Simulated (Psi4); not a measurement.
# H2Se (hydrogen selenide): a chain of runs

Aim: a geometry optimisation (B3LYP-D3(BJ)/def2-SVP), then vibrational wavenumbers, then a single-point energy (MP2/cc-pVTZ) of H2Se (hydrogen selenide). 

Program for the calculation: Psi4 1.11.

**What was measured.**

NIST CCCBDB quotes, for the gas: dipole moment 0.63 D.

The results are compared with them further down.

## Step 1: Starting point

The species is H2Se (3 atoms), meant as a singlet with charge 0. As SMILES, `[SeH2]`. All atoms were displaced at random from a relaxed shape. The run starts from this shape.

Bond lengths: Se1–H2 1.562 Å, Se1–H3 1.547 Å. Angles: H2–Se1–H3 83.9°.

## Step 2: A structure relaxation at B3LYP-D3(BJ)/def2-SVP (density fitting) (run 1)

File h2se.py:

```python
import psi4

psi4.set_memory('1600 MB')
psi4.set_num_threads(1)
psi4.core.set_output_file('run.log', False)

m = psi4.geometry("""
0 1
Se     0.683155    -0.334303     0.312192
H      0.050965     1.084585     0.149803
H     -0.615437    -0.812258    -0.378732
units angstrom
""")

psi4.set_options({
    'basis': 'def2-SVP',
    'geom_maxiter': 60,
})

energy_value, wavefunction = psi4.optimize("B3LYP-D3BJ", molecule=m, return_wfn=True)
print(f'total energy {energy_value:.8f} hartree = {energy_value * 27.211386:.5f} eV')
print(m.to_string(dtype='xyz', units='Angstrom'))
```

On the command line:

```console
$ python h2se.py
```

run.log:

```text
[...]
  Running in cs symmetry.
[...]
  Nuclear repulsion =   23.407299725272022
[...]
  Multiplicity = 1
[...]
  Nalpha       = 18
  Nbeta        = 18
[...]
    Number of basis functions: 42
[...]
   @DF-RKS iter   1: -2401.76674604800201   -1.87235e+00   5.94305e-02 ADIIS/DIIS
[...]
   @DF-RKS iter   6: -2402.49288172335946    4.54747e-13   2.83037e-09 DIIS
[...]
    Orbital Energies [Eh]
    ---------------------
    Doubly Occupied:
       1Ap  -453.837817     2Ap   -58.053868     3Ap   -52.122101
       4Ap   -52.121091     1App  -52.118439     5Ap    -7.816499
       6Ap    -5.764989     7Ap    -5.761482     2App   -5.751629
       8Ap    -2.119345     9Ap    -2.118267     3App   -2.110162
       4App   -2.107384    10Ap    -2.105884    11Ap    -0.710697
      12Ap    -0.417368    13Ap    -0.354609     5App   -0.243261
[...]
  @DF-RKS Final Energy: -2402.49288172335946
   => Energetics <=
    Nuclear Repulsion Energy =             24.6428599219300288
    One-Electron Energy =               -3393.3844528927193096
    Two-Electron Energy =                1036.9406929040612795
    DFT Exchange-Correlation Energy =     -70.6903825390655811
    Empirical Dispersion Energy =          -0.0015991175659965
    VV10 Nonlocal Energy =                  0.0000000000000000
    Total Energy =                      -2402.4928817233594600
[...]
 Multipole Moments:
 ------------------------------------------------------------------------------------
     Multipole            Electronic (a.u.)      Nuclear  (a.u.)        Total (a.u.)
 ------------------------------------------------------------------------------------
 L = 1.  Multiply by 2.5417464519 to convert [e a0] to [Debye]
 Dipole X            :          1.6843198           -1.9889521           -0.3046323
 Dipole Y            :         -0.7406569            0.8745439            0.1338870
 Dipole Z            :          0.0000000            0.0000000            0.0000000
 Magnitude           :                                                    0.3327560
[...]
  -Total Gradient:
     Atom            X                  Y                   Z
    ------   -----------------  -----------------  -----------------
       1        0.000022326671    -0.000069745799     0.000000000000
       2       -0.000028368261     0.000065965621     0.000000000000
       3        0.000003424339     0.000004888542     0.000000000000
[...]
    Final optimized geometry and variables:
    Molecular point group: cs
    Full point group: Cs
    Geometry (in Angstrom), charge = 0, multiplicity = 1:
    SE           0.023236212797    -0.010216982133     0.000000000000
    H           -0.496979488964     1.370359370992     0.000000000000
    H           -1.345559887533    -0.560193271509     0.000000000000
[...]
```

Standard output:

```text
Some dependencies such as QCElemental have not yet finished migration to pydantic v2. If issues are encountered please downgrade pydantic or upgrade QCElemental as appropriate
Optimizer: Optimization complete!
total energy -2402.49288172 hartree = -65375.16117 eV
3
0 1 H2Se
Se                    0.023236212797    -0.010216982133     0.000000000000
H                    -0.496979488964     1.370359370992     0.000000000000
H                    -1.345559887533    -0.560193271509     0.000000000000
```

Wall time 19 s (1 thread of Intel Xeon Platinum 8259CL at 2.50GHz (Skylake/Cascade Lake), shared host); peak memory 0.31 GiB.

Step by step:

| step | energy from the first frame kept (eV) | largest force (eV/Å) |
| --- | --- | --- |
| 0 | 0.0000 | 2.4422 |
| 1 | -0.1445 | 0.2429 |
| 2 | -0.1473 | 0.0593 |
| 3 | -0.1474 | 0.0142 |
| 4 | -0.1474 | 0.0038 |

After the run. Bond lengths: Se1–H2 1.475 Å, Se1–H3 1.475 Å. Angles: H2–Se1–H3 91.2°.

## Step 3: The harmonic vibrations at B3LYP-D3(BJ)/def2-SVP (density fitting) (run 2)

File h2se.in:

```
memory 1600 MB

molecule molecule1 {
  Se     0.680669    -0.332901     0.311113
  H      0.156686     1.041556     0.197421
  H     -0.524016    -0.880439    -0.340817
}

set {
  reference                  rks
  t                          400.0
  rotational_symmetry_number 2
}

freq("b3lyp-d3bj2b/def2-SVP")
```

On the command line:

```console
$ psi4 -n 1 h2se.in h2se.out
```

h2se.out, cut to the lines that bear on the results:

```text
[...]
  Running in cs symmetry.
[...]
  Nuclear repulsion =   24.642858553597780
[...]
  Multiplicity = 1
[...]
  Nalpha       = 18
  Nbeta        = 18
[...]
    Number of basis functions: 42
[...]
   @DF-RKS iter   1: -2401.78856275500766   -1.81313e+00   5.93342e-02 DIIS/ADIIS
[...]
  Running in c1 symmetry.
[...]
   @DF-RKS iter   9: -2402.49288172513752    1.81899e-12   5.57361e-09 DIIS
[...]
  @DF-RKS Final Energy: -2402.49288172513752
   => Energetics <=
    Nuclear Repulsion Energy =             24.6428386984211585
    One-Electron Energy =               -3393.3844086746266839
    Two-Electron Energy =                1036.9406693447647285
    DFT Exchange-Correlation Energy =     -70.6903819762116683
    Empirical Dispersion Energy =          -0.0015991174856719
    VV10 Nonlocal Energy =                  0.0000000000000000
    Total Energy =                      -2402.4928817251375222
[...]
 Multipole Moments:
 ------------------------------------------------------------------------------------
     Multipole            Electronic (a.u.)      Nuclear  (a.u.)        Total (a.u.)
 ------------------------------------------------------------------------------------
[...]
  -Total Gradient:
     Atom            X                  Y                   Z
    ------   -----------------  -----------------  -----------------
       1        0.000022823731    -0.000070039270     0.000000097084
       2       -0.000028489756     0.000066481038    -0.000000087297
       3        0.000003048740     0.000004666546    -0.000000009719
[...]
  ==> Harmonic Vibrational Analysis <==
[...]
  Freq [cm^-1]                1060.9167           2413.0110           2430.0454
[...]
  IR activ [km/mol]             4.6081             15.6313             18.7989
[...]
  Total E_0, Enthalpy at 0 [K]                                                        -2402.47943148 [Eh]
[...]
  Total H, Enthalpy at  400.00 [K]                                                    -2402.47425214 [Eh]
[...]
  Total G, Gibbs energy at  400.00 [K]                                                -2402.50924350 [Eh]
[...]
```

Wall time 38 s (1 thread of Intel Xeon Platinum 8259CL at 2.50GHz (Skylake/Cascade Lake), shared host); peak memory 0.35 GiB.

## Step 4: A single-point energy at MP2/cc-pVTZ (density fitting with def2-universal-jkfit, density fitting for correlation) (run 3)

File h2se.xyz:

```xyz
3
H2Se
Se     0.680669    -0.332901     0.311113
H      0.156686     1.041556     0.197421
H     -0.524016    -0.880439    -0.340817
```

File run.py:

```python
import psi4

psi4.set_memory('1600 MB')
psi4.set_num_threads(1)
psi4.set_output_file('run.log', False)

with open('h2se.xyz') as f:
    atoms = ''.join(f.readlines()[2:])
geom = psi4.geometry('0 1\n' + atoms + 'symmetry c1')

psi4.set_options({
    'basis': 'cc-pVTZ',
    'freeze_core': 'true',
    'df_basis_scf': 'def2-universal-jkfit',
})

result = psi4.energy('mp2')
print(f'mp2 energy: {result:.10f} Eh')
```

On the command line:

```console
$ python run.py
```

run.log:

```text
[...]
  Running in c1 symmetry.
[...]
  Nuclear repulsion =   24.642858553597783
[...]
  Multiplicity = 1
[...]
  Nalpha       = 18
  Nbeta        = 18
[...]
    Number of basis functions: 71
[...]
   @DF-RHF iter   1: -2400.56621231682266   -2.52820e+00   2.00458e-02 ADIIS/DIIS
[...]
   @DF-RHF iter  10: -2401.04824299185475   -7.73070e-12   4.43592e-09 DIIS
[...]
    Orbital Energies [Eh]
    ---------------------
    Doubly Occupied:
       1A   -460.840969     2A    -60.643393     3A    -54.244296
       4A    -54.243788     5A    -54.243013     6A     -8.909174
       7A     -6.643448     8A     -6.640766     9A     -6.636027
      10A     -2.634785    11A     -2.632932    12A     -2.626704
      13A     -2.623442    14A     -2.622869    15A     -0.926337
      16A     -0.551295    17A     -0.476721    18A     -0.359315
[...]
  @DF-RHF Final Energy: -2401.04824299185475
   => Energetics <=
    Nuclear Repulsion Energy =             24.6428585535977831
    One-Electron Energy =               -3394.3836547956912000
    Two-Electron Energy =                 968.6925532502389160
    Total Energy =                      -2401.0482429918547496
[...]
 Multipole Moments:
 ------------------------------------------------------------------------------------
     Multipole            Electronic (a.u.)      Nuclear  (a.u.)        Total (a.u.)
 ------------------------------------------------------------------------------------
 L = 1.  Multiply by 2.5417464519 to convert [e a0] to [Debye]
 Dipole X            :          1.6881007           -1.9889527           -0.3008520
 Dipole Y            :         -0.7423205            0.8745445            0.1322240
 Dipole Z            :         -0.0000000           -0.0000000           -0.0000000
 Magnitude           :                                                    0.3286261
[...]
```

The script printed:

```text
mp2 energy: -2401.2844483873 Eh
```

Wall time 9.6 s (1 thread of Intel Xeon Platinum 8259CL at 2.50GHz (Skylake/Cascade Lake), shared host); peak memory 0.59 GiB.

## Step 5: Outcome

| quantity | value |
| --- | --- |
| run 1, B3LYP-D3(BJ)/def2-SVP: total energy at the end | -2402.49288 Eh |
| run 1, B3LYP-D3(BJ)/def2-SVP: dipole moment | 0.85 D |
| run 1, B3LYP-D3(BJ)/def2-SVP: HOMO energy | -6.62 eV |
| run 1, B3LYP-D3(BJ)/def2-SVP: LUMO energy | 0.11 eV |
| run 1, B3LYP-D3(BJ)/def2-SVP: HOMO–LUMO gap | 6.73 eV |
| run 1, B3LYP-D3(BJ)/def2-SVP: dispersion energy | -4.20 kJ/mol |
| run 2, B3LYP-D3(BJ)/def2-SVP: lowest harmonic wavenumber | 1061 cm⁻¹ |
| run 2, B3LYP-D3(BJ)/def2-SVP: highest harmonic wavenumber | 2430 cm⁻¹ |
| run 2, B3LYP-D3(BJ)/def2-SVP: zero-point energy | 35.3 kJ/mol |
| run 2, B3LYP-D3(BJ)/def2-SVP: ideal-gas entropy at 400 K (symmetry number 2 as used) | 54.9 cal/(mol K) |
| run 3, MP2/cc-pVTZ: total energy | -2401.28445 Eh |
| run 3, MP2/cc-pVTZ: HOMO energy (Hartree–Fock orbitals) | -9.78 eV |
| run 3, MP2/cc-pVTZ: LUMO energy (Hartree–Fock orbitals) | 3.29 eV |
| run 3, MP2/cc-pVTZ: HOMO–LUMO gap (Hartree–Fock orbitals) | 13.07 eV |
| run 3, MP2/cc-pVTZ: correlation energy (9 core orbitals frozen) | -236.2 mEh |

What this shows: The optimisation (run 1, B3LYP-D3(BJ)/def2-SVP) took 5 steps and changed the energy by -0.147 eV. All 3 modes (run 2, B3LYP-D3(BJ)/def2-SVP) are real, so the shape is a minimum at this level. At B3LYP-D3(BJ)/def2-SVP: The measured dipole moment is 0.63 D (NIST CCCBDB); the computed value is 0.22 D (34 %) too high.
